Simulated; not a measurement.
# HfO2: nanowires

The question, for HfO2: the energy, period and gap of thin wires.

Method: DFT PBE, scalar-relativistic, plane waves, PAW.

3 further runs of the same task are left out: 3 set aside as unsound or not needed.

## (1) The structure to begin with

It takes space group P4_2/mnm (No. 136, tetragonal). The conventional cell has a = 4.880 Å, b = 4.880 Å, c = 3.238 Å, α = 90.00°, β = 90.00°, γ = 90.00°. Around Hf (site symmetry mmm) lie 6 O at 2.10 to 2.11 Å. O (site symmetry m2m) has 3 Hf at 2.10 to 2.11 Å as nearest neighbours.

Structure file:

```cif
data_structure
_symmetry_space_group_name_H-M 'P 1'
_symmetry_Int_Tables_number 1
_cell_length_a 4.8804
_cell_length_b 4.8804
_cell_length_c 3.2377
_cell_angle_alpha 90.000
_cell_angle_beta 90.000
_cell_angle_gamma 90.000
_cell_volume 77.12
loop_
_atom_site_label
_atom_site_type_symbol
_atom_site_fract_x
_atom_site_fract_y
_atom_site_fract_z
_atom_site_occupancy
Hf1 Hf 0.00000 0.00000 0.00000 1
Hf2 Hf 0.50000 0.50000 0.50000 1
O1 O 0.19482 0.80518 0.50000 1
O2 O 0.30518 0.30518 0.00000 1
O3 O 0.69482 0.69482 0.00000 1
O4 O 0.80518 0.19482 0.50000 1
```

It goes back to an entry of the Materials Project, which need not be the stable form.

This cell was relaxed beforehand with the same method: volume 12.85 Å³/atom, gap on the mesh 3.90 eV.

## (2) Building the [001] wire, 15 host atoms a period

The wire is cut from the relaxed crystal, periodic along c with vacuum across. Atoms and period relax; energies count from the bulk, -5620.5344 eV an atom.

The cell holds 5 Hf, 10 O: a = 15.800 Å, b = 16.100 Å, c = 3.238 Å, α = 90.00°, β = 90.00°, γ = 90.00°.

## (3) Relaxing it

Pressure and volume refer to the whole cell with its vacuum; only the period along c may change.

Contents of input.yaml:

```yaml
crystal:
  lattice:
    - [15.8, 0.0, 0.0]
    - [0.0, 16.1, 0.0]
    - [0.0, 0.0, 3.2376813154]
  atoms:
    - { symbol: Hf, position: [0.5, 0.5, 0.0] }
    - { symbol: Hf, position: [0.3455579296, 0.3484357321, 0.5] }
    - { symbol: Hf, position: [0.3455579296, 0.6515642679, 0.5] }
    - { symbol: Hf, position: [0.6544420704, 0.3484357321, 0.5] }
    - { symbol: Hf, position: [0.6544420704, 0.6515642679, 0.5] }
    - { symbol: O, position: [0.5601753741, 0.4409459061, 0.5] }
    - { symbol: O, position: [0.2853825555, 0.2893816383, 0.0] }
    - { symbol: O, position: [0.2853825555, 0.592510174, 0.0] }
    - { symbol: O, position: [0.5942666963, 0.2893816383, 0.0] }
    - { symbol: O, position: [0.5942666963, 0.592510174, 0.0] }
    - { symbol: O, position: [0.4057333037, 0.407489826, 0.0] }
    - { symbol: O, position: [0.4057333037, 0.7106183617, 0.0] }
    - { symbol: O, position: [0.7146174445, 0.407489826, 0.0] }
    - { symbol: O, position: [0.7146174445, 0.7106183617, 0.0] }
    - { symbol: O, position: [0.4398246259, 0.5590540939, 0.5] }
basis:
  ecutwfc: 420
kpoints:
  mp_grid: { grid: [1, 1, 10] }
hamiltonian:
  xc: pbe
scf:
  occupations: { method: gaussian, width: 0.05 }
output:
  forces: true
  stress: true
  eigenvalues: true
  populations: true
  write_density: true
  write_potential: true
  elf: true
  volumetric_format: npy
relax:
  adjacent_minimum: "off"
  f_tol: 0.02
  max_steps: 45
  cell: { fix: [a, b, alpha, beta, gamma], stress_tol: 0.03 }
```

Command:

```bash
> dft run input.yaml --threads 4 --pin off --max-ram 11264MiB --backend cpu --events-out ev --progress --plain --runs-dir out
```

Log, shortened:

```text
Warning: RAYON_NUM_THREADS=4 ignored (pool sized by the plan → 4); use --threads N
[...]
Pseudopotentials: kind: paw
Pseudopotential: Hf, paw, valence charge 26, recommended cutoff 420 eV (normal), Hf.paw
Pseudopotential: O, paw, valence charge 6, recommended cutoff 420 eV (normal), O.paw
Functional definition: PBE
[...]
Crystal: 15 atoms, lattice volume = 823.601 Å³
Basis set: ecut = 420 eV, 16151 PW (Γ), exchange–correlation on 216×216×48 points (8 copies of the dense FFT grid, shifted against one another)
Bands: 114, of which v1, the nominal top of the filled ones, is band 95 counted from 1 (94 counted from 0)
Symmetry: 4 space group operations
Space group: P2/m (ITA 10), of the structure as read, at distance tolerance 9.4e-5 Å
k-points: 6 of 10
[...]
SCF iter   1: F=—  HF=-84295.073112 eV  |F-HF|=—  |Δ(HF+E_count)|=         —  Δρ=5.30e-3  dr2=6.18e-1  ethr=1.77e-3  ⟨swp⟩=6.5  Hψ=2521  notcnv=0  defer=43
[...]
relax step   1: F+E_penalty+E_count = -84295.00190208 eV  Δ(F+E_penalty+E_count) = +0.000e0 eV  max|allowed force component| = 2.084e0 eV/Å  Δτ_max = 0.0000 Å  P = -2.949 GPa  Ω = 823.601 Å³  fix = [a, b, alpha, beta, gamma]  reactions: a -1.881, b -1.882 GPa; gamma +0.783 GPa/rad  (14 [...]
relax step   6: F+E_penalty+E_count = -84296.24809007 eV  Δ(F+E_penalty+E_count) = +1.854e-2 eV  max|allowed force component| = 7.424e-3 eV/Å  Δτ_max = 0.0000 Å  P = -0.030 GPa  Ω = 800.929 Å³  fix = [a, b, alpha, beta, gamma]  reactions: a -0.004, b -0.003 GPa; gamma -0.004 GPa/rad  [...]
relax step   7: F+E_penalty+E_count = -84296.24876807 eV  Δ(F+E_penalty+E_count) = -6.780e-4 eV  max|allowed force component| = 5.472e-3 eV/Å  Δτ_max = 0.0017 Å  P = -0.004 GPa  Ω = 800.419 Å³  energy of the carried Pulay correction = +5.336e-4 eV  fix = [a, b, alpha, beta, gamma]  [...]
SCF iter   7: F=—  HF=-84296.248207 eV  |F-HF|=—  |Δ(HF+E_count)|=   6.43e-9  Δρ=4.82e-7  dr2=2.86e-9  ethr=2.54e-12  ⟨swp⟩=2.0  Hψ=924  notcnv=0
```

## (4) More of the same log: wire along [0 0 1], 15 atoms a period

Output, continued, shortened:

```text
SCF iter   8: F=—  HF=-84296.248207 eV  |F-HF|=—  |Δ(HF+E_count)|=   3.75e-9  Δρ=2.85e-7  dr2=1.24e-9  ethr=1.50e-12  ⟨swp⟩=2.0  Hψ=815  notcnv=0
[...]
SCF iter  11: F=-84296.248207 eV  HF=-84296.248207 eV  |F-HF|=2.62e-10  |Δ(HF+E_count)|=  2.91e-11  Δρ=5.26e-8  dr2=2.03e-11  ethr=1.00e-12  ⟨swp⟩=6.2  Hψ=3486  notcnv=0
[...]
relax step   8: F+E_penalty+E_count = -84296.24820709 eV  Δ(F+E_penalty+E_count) = +5.610e-4 eV  max|allowed force component| = 5.470e-3 eV/Å  Δτ_max = 0.0000 Å  P = -0.005 GPa  Ω = 800.419 Å³  fix = [a, b, alpha, beta, gamma]  reactions: a -0.004, b -0.003 GPa; gamma -0.001 GPa/rad  [...]
WARN: The output density's exchange-correlation potential varies sharply where the density is thin. Do not read a vacuum level from v_tot or v_xc, or from such a field of the output density. On a cell that repeats whose density bears no net charge and no dipole along the vacuum's axis use [...]
SCF converged after 11 iterations
Free energy (F): -84296.248207 eV
[...]
E sigma→0 (E₀):  -84296.240929 eV
[...]
    - { symbol: O, position: [0.28870189884255715, 0.29259629865552905, 0.0] }
    - { symbol: O, position: [0.2795153141629234, 0.6031865274969517, 0.0] }
    - { symbol: O, position: [0.6049907413611331, 0.2835698573033914, 0.0] }
    - { symbol: O, position: [0.595291383691414, 0.5935023565595985, 0.0] }
    - { symbol: O, position: [0.4047086163085858, 0.40649764344040146, 0.0] }
    - { symbol: O, position: [0.3950092586388669, 0.7164301426966084, 0.0] }
    - { symbol: O, position: [0.7204846858370766, 0.3968134725030482, 0.0] }
    - { symbol: O, position: [0.7112981011574427, 0.707403701344471, 0.0] }
    - { symbol: O, position: [0.44026805520594925, 0.5586383942431798, 0.49999999999999994] }
--- Löwdin populations: 15 sites ---
  site symbol       q [e]
     0     Hf     24.5550
     1     Hf     24.4723
     2     Hf     24.5695
     3     Hf     24.5695
     4     Hf     24.4723
     5      O      6.6574
     6      O      6.6140
     7      O      6.6971
     8      O      6.6971
     9      O      6.7135
    10      O      6.7135
    11      O      6.6971
    12      O      6.6971
    13      O      6.6140
    14      O      6.6574
  spilling = 0.003175 (of n_electrons = 190.000000)
```

Run time: 1.7 min. Hardware: 4 threads of Intel Xeon Platinum 8488C (Sapphire Rapids), shared host; peak memory 2.3 GiB.

Step by step:

```
step  energy from step 1 (eV/cell)  largest force component (eV/Å)  pressure (GPa)  volume (Å³)
   1                        0.0000                          2.0835           -2.95       823.60
   2                       -1.1734                          0.5873            0.78       800.88
   3                       -1.2589                          0.1586            0.02       798.99
   4                       -1.2629                          0.0350           -0.03       801.96
   5                       -1.2647                          0.0074            0.02       800.93
   6                       -1.2462                          0.0074           -0.03       800.93
   7                       -1.2469                          0.0055            0.00       800.42
   8                       -1.2463                          0.0055            0.00       800.42
```

Step 1 is the start. Steps 6, 8 repeat the geometry before on a plane-wave basis chosen anew for that cell, so the energy can jump there without any move; the table keeps such jumps.

| input's cell | before | after | change |
| --- | --- | --- | --- |
| a (Å) | 15.800 | 15.800 | +0.0 % |
| b (Å) | 16.100 | 16.100 | +0.0 % |
| c (Å) | 3.238 | 3.147 | -2.8 % |
| volume (Å³/atom) | 54.91 | 53.36 | -2.8 % |

The largest move, 0.20 Å, apart from the change of the cell, is shared by several atoms, O13 among them.

By site:

```
atom  Löwdin electrons
 Hf1             24.55
 Hf2             24.47
 Hf3             24.57
 Hf4             24.57
 Hf5             24.47
  O6              6.66
  O7              6.61
  O8              6.70
  O9              6.70
 O10              6.71
 O11              6.71
 O12              6.70
 O13              6.70
 O14              6.61
 O15              6.66
```

The Löwdin counts miss 0.60 of the 190 electrons, which the atomic orbitals do not span, so they are no charges.

Density in a lattice plane of the grid's cell (edges 15.80 and 16.10 Å, at 0.000 of the third edge), which holds Hf and O.

Values in e/Å³, 12 rows by 12 columns:
```
 0.00  0.00  0.00  0.00  0.00  0.00  0.00  0.00  0.00  0.00  0.00  0.00
 0.00  0.00  0.00  0.00  0.00  0.01  0.00  0.00  0.00  0.00  0.00  0.00
 0.00  0.00  0.00  0.00  0.19  1.56  0.01  0.01  0.32  0.39  0.00  0.00
 0.00  0.00  0.00  0.18  0.27  0.57  0.02  0.16  0.52  0.45  0.00  0.00
 0.00  0.00  0.01  2.24  0.52  0.06  0.12  6.28  0.21  0.01  0.00  0.00
 0.00  0.00  0.00  0.02  0.02  0.12 32.59  0.12  0.02  0.02  0.00  0.00
 0.00  0.00  0.00  0.01  0.21  6.28  0.12  0.06  0.52  2.24  0.01  0.00
 0.00  0.00  0.00  0.45  0.52  0.16  0.02  0.57  0.27  0.18  0.00  0.00
 0.00  0.00  0.00  0.39  0.32  0.01  0.01  1.56  0.19  0.00  0.00  0.00
 0.00  0.00  0.00  0.00  0.00  0.00  0.00  0.01  0.00  0.00  0.00  0.00
 0.00  0.00  0.00  0.00  0.00  0.00  0.00  0.00  0.00  0.00  0.00  0.00
 0.00  0.00  0.00  0.00  0.00  0.00  0.00  0.00  0.00  0.00  0.00  0.00
```
Columns run along the first of these edges and rows up along the second, over one cell in 12 and 12 even steps from the bottom left corner. Atoms in the plane (fractional): Hf at (0.50, 0.50), O at (0.29, 0.29), O at (0.28, 0.60), O at (0.60, 0.28), O at (0.60, 0.59), O at (0.40, 0.41), O at (0.40, 0.72), O at (0.72, 0.40), O at (0.71, 0.71).

ELF in the same plane.

Ten even steps from '0' (0.00) to '9' (0.84):
```
000000000000000000000000
000000000000000000000000
000000000000000000000000
000000002442000013200000
000000016997100379940000
000001215887001293950000
000014882461048428620000
000016958100085941100000
000004885002629840000000
000000100008980000100000
000000004892620058840000
000000114958000185961000
000002682484016428841000
000005939210078851210000
000004997300179961000000
000000231000024420000000
000000000000000000000000
000000000000000000000000
000000000000000000000000
000000000000000000000000
```
Columns run along the first of these edges and rows up along the second, over one cell in 24 and 20 even steps from the bottom left corner. Atoms in the plane (fractional): Hf at (0.50, 0.50), O at (0.29, 0.29), O at (0.28, 0.60), O at (0.60, 0.28), O at (0.60, 0.59), O at (0.40, 0.41), O at (0.40, 0.72), O at (0.72, 0.40), O at (0.71, 0.71).

Both are smooth fields of the valence electrons: close to the nuclei they are not physical.

Outside the cores ELF peaks at 0.86 beside O, off the lines to its neighbours, 0.6 Å from O; 0.85 in the shell around O, 0.6 Å from O.

Derived from the relaxed structure:

| Property | Result |
| --- | --- |
| excess energy (eV per host atom) | 0.785 |
| line energy (eV/Å) | 3.742 |
| period (Å) | 3.147 |
| gap on the mesh (eV) | 0 |
| Fermi level under vacuum (eV) | 5.78 |

## (5) Outcome

| quantity | value |
| --- | --- |
| [001] wire, 15 host atoms a period | excess energy 0.785 eV per host atom; line energy 3.742 eV/Å; period 3.147 Å; gap on the mesh 0 eV |

What this shows: Atoms at the surface miss neighbours, which is what the excess energy pays for. The gap falls under the bulk's 3.90 eV: bare surfaces leave dangling-bond states in it. The starts' symmetry was kept, so distortions that break it were not tested. Spin-orbit coupling is left out for Hf.

The gaps are Kohn-Sham values of a semilocal functional, not quasiparticle or optical gaps. Such gaps usually fall short of the measured ones.
